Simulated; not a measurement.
# CH₄Cl₂GeS: single points with varied inputs

Aim: run CH₄Cl₂GeS under a spread of inputs, and see what each costs and gives.

The runs use an electronic-structure code, Gaussian basis; the settings change from run to run.

### Step 1. The molecule

The geometry comes from an earlier relaxation with PBE0-D4 in a triple-zeta def2 set; it is a stationary point, not always the lowest conformer.

SMILES `[CH3][Ge]([SH])([Cl])[Cl]`, 9 atoms, charge 0, spin multiplicity 1.

Atoms are counted from 1 here; the program's logs count them from 0.

Bond lengths: C1–Ge2 1.932 Å, C1–H6 1.090 Å, C1–H7 1.090 Å, C1–H8 1.090 Å, Ge2–S3 2.205 Å, Ge2–Cl4 2.143 Å, Ge2–Cl5 2.151 Å, S3–H9 1.345 Å. Angles: Ge2–C1–H6 109.1°, Ge2–C1–H7 109.3°, Ge2–C1–H8 109.0°, H6–C1–H7 109.8°, H6–C1–H8 110.0°, H7–C1–H8 109.6°, C1–Ge2–S3 115.9°, C1–Ge2–Cl4 110.0°, C1–Ge2–Cl5 108.3°, S3–Ge2–Cl4 104.6°, S3–Ge2–Cl5 109.8°, Cl4–Ge2–Cl5 108.0°, Ge2–S3–H9 92.7°.

### Step 2. BHLYP/def2-mTZVPP

Set apart from the defaults: the search for lower states set to full.

in.yaml reads:

```yaml
crystal:
  periodic: [false, false, false]
  atoms:
    - {symbol: C, position_ang: [-1.271443, -0.195320, 0.101344]}
    - {symbol: Ge, position_ang: [0.540638, 0.212510, -0.429708]}
    - {symbol: S, position_ang: [2.123609, -0.946258, 0.577107]}
    - {symbol: Cl, position_ang: [0.805302, -0.208513, -2.513756]}
    - {symbol: Cl, position_ang: [0.874003, 2.316087, -0.129886]}
    - {symbol: H, position_ang: [-1.465680, -1.252589, -0.077634]}
    - {symbol: H, position_ang: [-1.396155, 0.029458, 1.160843]}
    - {symbol: H, position_ang: [-1.958136, 0.414955, -0.485045]}
    - {symbol: H, position_ang: [1.836361, -0.416530, 1.779533]}
basis:
  gaussian: {orbitals: def2-mTZVPP}
hamiltonian: {xc: {name: BHLYP}}
scf: {lower_state_search: full}
output: {forces: true}
```

Command:

```sh
$ dft run in.yaml --threads 4 --pin off --events-out ev --progress --plain --max-ram 10444MiB
```

What it wrote, shortened:

```text
Functional definition: BHLYP
  name "BHLYP"
  cite "Becke, J. Chem. Phys. 98, 1372 (1993) doi:10.1063/1.464304"
  cite "Becke, Phys. Rev. A 38, 3098 (1988) doi:10.1103/PhysRevA.38.3098"
  cite "Lee, Yang & Parr, Phys. Rev. B 37, 785 (1988) doi:10.1103/PhysRevB.37.785"
[...]
1433 factors; integrals over basis functions are off by at most 9.5e-4 eV
[...]
mean field -93504.61776872 eV, -3436.2313232942 hartree, gradient 4.0e-5 eV, S^2 0.000000; 0 other end points of the search recorded, 0 dependent functions left out
[...]
reference -93504.61796255 eV, -3436.2313304174 hartree; 46, 46 occupied and 110, 110 virtual orbitals, 1433 factors
Total energy: -93504.61796255 eV, -3436.2313304174 hartree
Atom 0 at    -1.271443    -0.195320     0.101344 Å, force    -0.193946    -0.040634     0.056475 eV/Å
Atom 1 at     0.540638     0.212510    -0.429708 Å, force    -0.054631    -0.069731     0.029809 eV/Å
Atom 2 at     2.123609    -0.946258     0.577107 Å, force    -0.004212     0.051690     0.233927 eV/Å
Atom 3 at     0.805302    -0.208513    -2.513756 Å, force     0.014366    -0.031543    -0.196568 eV/Å
Atom 4 at     0.874003     2.316087    -0.129886 Å, force     0.024717     0.172522     0.023243 eV/Å
Atom 5 at    -1.465680    -1.252589    -0.077634 Å, force     0.006148     0.251533     0.055243 eV/Å
Atom 6 at    -1.396155     0.029458     1.160843 Å, force    -0.013838    -0.064837    -0.247964 eV/Å
Atom 7 at    -1.958136     0.414955    -0.485045 Å, force     0.124995    -0.161056     0.157084 eV/Å
Atom 8 at     1.836361    -0.416530     1.779533 Å, force     0.096400    -0.107946    -0.111249 eV/Å
Dipole moment:    -0.407556    -0.197271     0.426818 e Å
```

It took 1.8 s on 4 threads of Intel Xeon 6975P-C, shared host; peak memory 0.44 GiB.

Largest force 0.258 eV/Å, dipole 2.99 D.

### Step 3. LC-wPBE/def2-SVPD

Changes to in.yaml since step 2:

```diff
@@ -13,5 +13,3 @@
 basis:
-  gaussian: {orbitals: def2-mTZVPP}
-hamiltonian: {xc: {name: BHLYP}}
-scf: {lower_state_search: full}
-output: {forces: true}
+  gaussian: {orbitals: def2-SVPD}
+hamiltonian: {xc: {name: LC-wPBE}}
```

Launched as before.

What it wrote, shortened:

```text
Functional definition: LC-wPBE
  name "LC-wPBE"
  cite "Vydrov & Scuseria, J. Chem. Phys. 125, 234109 (2006) doi:10.1063/1.2409292"
  cite "Heyd & Scuseria, J. Chem. Phys. 120, 7274 (2004) doi:10.1063/1.1668634"
  cite "Ernzerhof & Perdew, J. Chem. Phys. 109, 3313 (1998) doi:10.1063/1.476928"
  cite "Perdew, Burke & Ernzerhof, Phys. Rev. Lett. 77, 3865 (1996) doi:10.1103/PhysRevLett.77.3865"
  parent pbe
[...]
1656 factors; their error is unknown
663 factors; integrals over basis functions are off by at most 4.0e-5 eV
[...]
mean field -93468.15818165 eV, -3434.8914581825 hartree, gradient 4.8e-5 eV, S^2 0.000000; 0 other end points of the search recorded, 0 dependent functions left out
reference -93468.15818166 eV, -3434.8914581828 hartree; 46, 46 occupied and 125, 125 virtual orbitals, 1656 factors
Total energy: -93468.15818166 eV, -3434.8914581828 hartree
```

Run time: 1.4 s. Hardware: 4 threads of Intel Xeon 6975P-C, shared host; peak memory 0.46 GiB.

### Step 4. LC-wPBE/def2-SVPD

Set apart from the defaults: atoms shaken by 0.08 Å, a point charge of 2.00 e beside it, the search for lower states set to light.

in.yaml reads:

```yaml
crystal:
  periodic: [false, false, false]
  atoms:
    - {symbol: C, position_ang: [-1.304806, -0.261589, -0.080672]}
    - {symbol: Ge, position_ang: [0.386689, 0.265099, -0.285983]}
    - {symbol: S, position_ang: [2.129390, -0.929536, 0.512684]}
    - {symbol: Cl, position_ang: [0.743660, -0.209368, -2.491073]}
    - {symbol: Cl, position_ang: [0.805405, 2.217838, -0.228957]}
    - {symbol: H, position_ang: [-1.477949, -1.179288, -0.108096]}
    - {symbol: H, position_ang: [-1.319178, 0.040077, 1.253871]}
    - {symbol: H, position_ang: [-1.764284, 0.284187, -0.556614]}
    - {symbol: H, position_ang: [1.775903, -0.380650, 1.774402]}
basis:
  gaussian: {orbitals: def2-SVPD, point_charges: [{charge: 2.00, position_ang: [5.681, 0.173, -0.109]}]}
hamiltonian: {xc: {name: LC-wPBE}}
scf: {lower_state_search: light}
output: {forces: true}
```

Same command.

What it wrote, shortened:

```text
Functional definition: LC-wPBE
  name "LC-wPBE"
  cite "Vydrov & Scuseria, J. Chem. Phys. 125, 234109 (2006) doi:10.1063/1.2409292"
  cite "Heyd & Scuseria, J. Chem. Phys. 120, 7274 (2004) doi:10.1063/1.1668634"
  cite "Ernzerhof & Perdew, J. Chem. Phys. 109, 3313 (1998) doi:10.1063/1.476928"
  cite "Perdew, Burke & Ernzerhof, Phys. Rev. Lett. 77, 3865 (1996) doi:10.1103/PhysRevLett.77.3865"
  parent pbe
[...]
1656 factors; their error is unknown
661 factors; integrals over basis functions are off by at most 3.8e-5 eV
[...]
mean field -93465.75030756 eV, -3434.8029704420 hartree, gradient 4.3e-5 eV, S^2 0.000000; 0 other end points of the search recorded, 0 dependent functions left out
[...]
reference -93465.75030757 eV, -3434.8029704423 hartree; 46, 46 occupied and 125, 125 virtual orbitals, 1656 factors
Total energy: -93465.75030757 eV, -3434.8029704423 hartree
Atom 0 at    -1.304806    -0.261589    -0.080672 Å, force     9.356166    -1.714509    15.339211 eV/Å
Atom 1 at     0.386689     0.265099    -0.285983 Å, force     2.407613    -2.570486    -4.121754 eV/Å
Atom 2 at     2.129390    -0.929536     0.512684 Å, force     0.263184     1.172444     1.564713 eV/Å
Atom 3 at     0.743660    -0.209368    -2.491073 Å, force     0.191357     0.223707     1.294102 eV/Å
Atom 4 at     0.805405     2.217838    -0.228957 Å, force     0.595964     2.814540     0.612393 eV/Å
Atom 5 at    -1.477949    -1.179288    -0.108096 Å, force    -1.657870    -8.704013    -0.589263 eV/Å
Atom 6 at    -1.319178     0.040077     1.253871 Å, force    -0.810167    -0.769714    -4.125864 eV/Å
Atom 7 at    -1.764284     0.284187    -0.556614 Å, force    -9.726479    10.697454    -9.060750 eV/Å
Atom 8 at     1.775903    -0.380650     1.774402 Å, force     0.935552    -0.796898    -1.073605 eV/Å
Dipole moment:    -1.850718     0.061251     0.690471 e Å
```

It took 1.9 s on 4 threads of Intel Xeon 6975P-C, shared host; peak memory 0.46 GiB.

Largest force 18.049 eV/Å, dipole 9.49 D.

### Step 5. HF/def2-TZVPD

Options: the search for lower states set to off.

in.yaml reads:

```yaml
crystal:
  periodic: [false, false, false]
  atoms:
    - {symbol: C, position_ang: [-1.271443, -0.195320, 0.101344]}
    - {symbol: Ge, position_ang: [0.540638, 0.212510, -0.429708]}
    - {symbol: S, position_ang: [2.123609, -0.946258, 0.577107]}
    - {symbol: Cl, position_ang: [0.805302, -0.208513, -2.513756]}
    - {symbol: Cl, position_ang: [0.874003, 2.316087, -0.129886]}
    - {symbol: H, position_ang: [-1.465680, -1.252589, -0.077634]}
    - {symbol: H, position_ang: [-1.396155, 0.029458, 1.160843]}
    - {symbol: H, position_ang: [-1.958136, 0.414955, -0.485045]}
    - {symbol: H, position_ang: [1.836361, -0.416530, 1.779533]}
basis:
  gaussian: {orbitals: def2-TZVPD}
hamiltonian: {xc: {name: HF}}
scf: {lower_state_search: off}
output: {forces: true}
```

Launched as before.

What it wrote, shortened:

```text
Functional definition: HF
  name "HF"
  cite "Fock, Z. Phys. 61, 126 (1930) doi:10.1007/BF01340294"
  parent pbe
[...]
2016 factors; their error is unknown
[...]
mean field -93397.34272149 eV, -3432.2890380221 hartree, gradient 1.1e-6 eV, S^2 0.000000; 0 other end points of the search recorded, 0 dependent functions left out
[...]
reference -93397.34272149 eV, -3432.2890380221 hartree; 46, 46 occupied and 219, 219 virtual orbitals, 2016 factors
Total energy: -93397.34272149 eV, -3432.2890380221 hartree
Atom 0 at    -1.271443    -0.195320     0.101344 Å, force    -0.240385    -0.059872     0.083137 eV/Å
Atom 1 at     0.540638     0.212510    -0.429708 Å, force     0.068905     0.017918    -0.119706 eV/Å
Atom 2 at     2.123609    -0.946258     0.577107 Å, force    -0.113076     0.202218     0.450895 eV/Å
Atom 3 at     0.805302    -0.208513    -2.513756 Å, force    -0.005211     0.006700    -0.101246 eV/Å
Atom 4 at     0.874003     2.316087    -0.129886 Å, force     0.016809     0.036696     0.002469 eV/Å
Atom 5 at    -1.465680    -1.252589    -0.077634 Å, force    -0.007653     0.280955     0.066394 eV/Å
Atom 6 at    -1.396155     0.029458     1.160843 Å, force    -0.028739    -0.077130    -0.271045 eV/Å
Atom 7 at    -1.958136     0.414955    -0.485045 Å, force     0.135271    -0.184651     0.179760 eV/Å
Atom 8 at     1.836361    -0.416530     1.779533 Å, force     0.174079    -0.222834    -0.290658 eV/Å
Dipole moment:    -0.410635    -0.187532     0.418152 e Å
Checks for a lower state left out: stability, starts, cluster_reference, orbital_swaps, neighbouring_geometries, increment
```

It took 3.4 s on 4 threads of Intel Xeon 6975P-C, shared host; peak memory 1.2 GiB.

Largest force 0.507 eV/Å, dipole 2.96 D.

### Step 6. CCSD/cc-pVDZ

This run has atoms shaken by 0.15 Å, density fitting with cc-pVTZ-jkfit, the search for lower states set to full.

in.yaml reads:

```yaml
crystal:
  periodic: [false, false, false]
  atoms:
    - {symbol: C, position_ang: [-1.212946, -0.092312, 0.118272]}
    - {symbol: Ge, position_ang: [0.728063, 0.230979, -0.389415]}
    - {symbol: S, position_ang: [2.079673, -0.756854, 0.285297]}
    - {symbol: Cl, position_ang: [0.669626, 0.127786, -2.508005]}
    - {symbol: Cl, position_ang: [0.684098, 2.175506, -0.337998]}
    - {symbol: H, position_ang: [-1.656506, -1.196646, 0.114441]}
    - {symbol: H, position_ang: [-1.361819, -0.006629, 1.009745]}
    - {symbol: H, position_ang: [-1.857035, 0.396417, -0.385499]}
    - {symbol: H, position_ang: [1.848900, -0.446717, 1.903715]}
basis:
  gaussian: {orbitals: cc-pVDZ, fitting: {mean_field: cc-pVTZ-jkfit}}
hamiltonian: {xc: {name: HF}}
correlation: {method: ccsd}
scf: {lower_state_search: full}
```

The command is unchanged.

What it wrote, shortened:

```text
Functional definition: HF
  name "HF"
  cite "Fock, Z. Phys. 61, 126 (1930) doi:10.1007/BF01340294"
  parent pbe
[...]
769 factors; integrals over basis functions are off by at most 6.0e-2 eV
[...]
mean field -93388.86121685 eV, -3431.9773484756 hartree, gradient 1.3e-6 eV, S^2 0.000000; 0 other end points of the search recorded, 0 dependent functions left out
25 core orbitals not correlated: weight in the atoms' cores, before any rotation towards them, 1.000 or more for the frozen orbitals, at most 0.000 for the correlated occupied ones
reference -93388.86121685 eV, -3431.9773484756 hartree; 21, 21 occupied and 69, 69 virtual orbitals, 769 factors
second order -17.94900589 eV of doubles, -0.00000000 eV of singles
cycle   1  -18.97837938 eV  change    -1.0e0 eV  update   8.8e-2
[...]
cycle   9  -19.47881857 eV  change   -9.5e-6 eV  update   2.5e-5
Total energy: -93408.34003542 eV, -3432.6931818547 hartree
```

It took 1.9 s on 4 threads of Intel Xeon 6975P-C, shared host; peak memory 0.47 GiB.

T1 0.008.

(Part 1 of 2 ends here.)
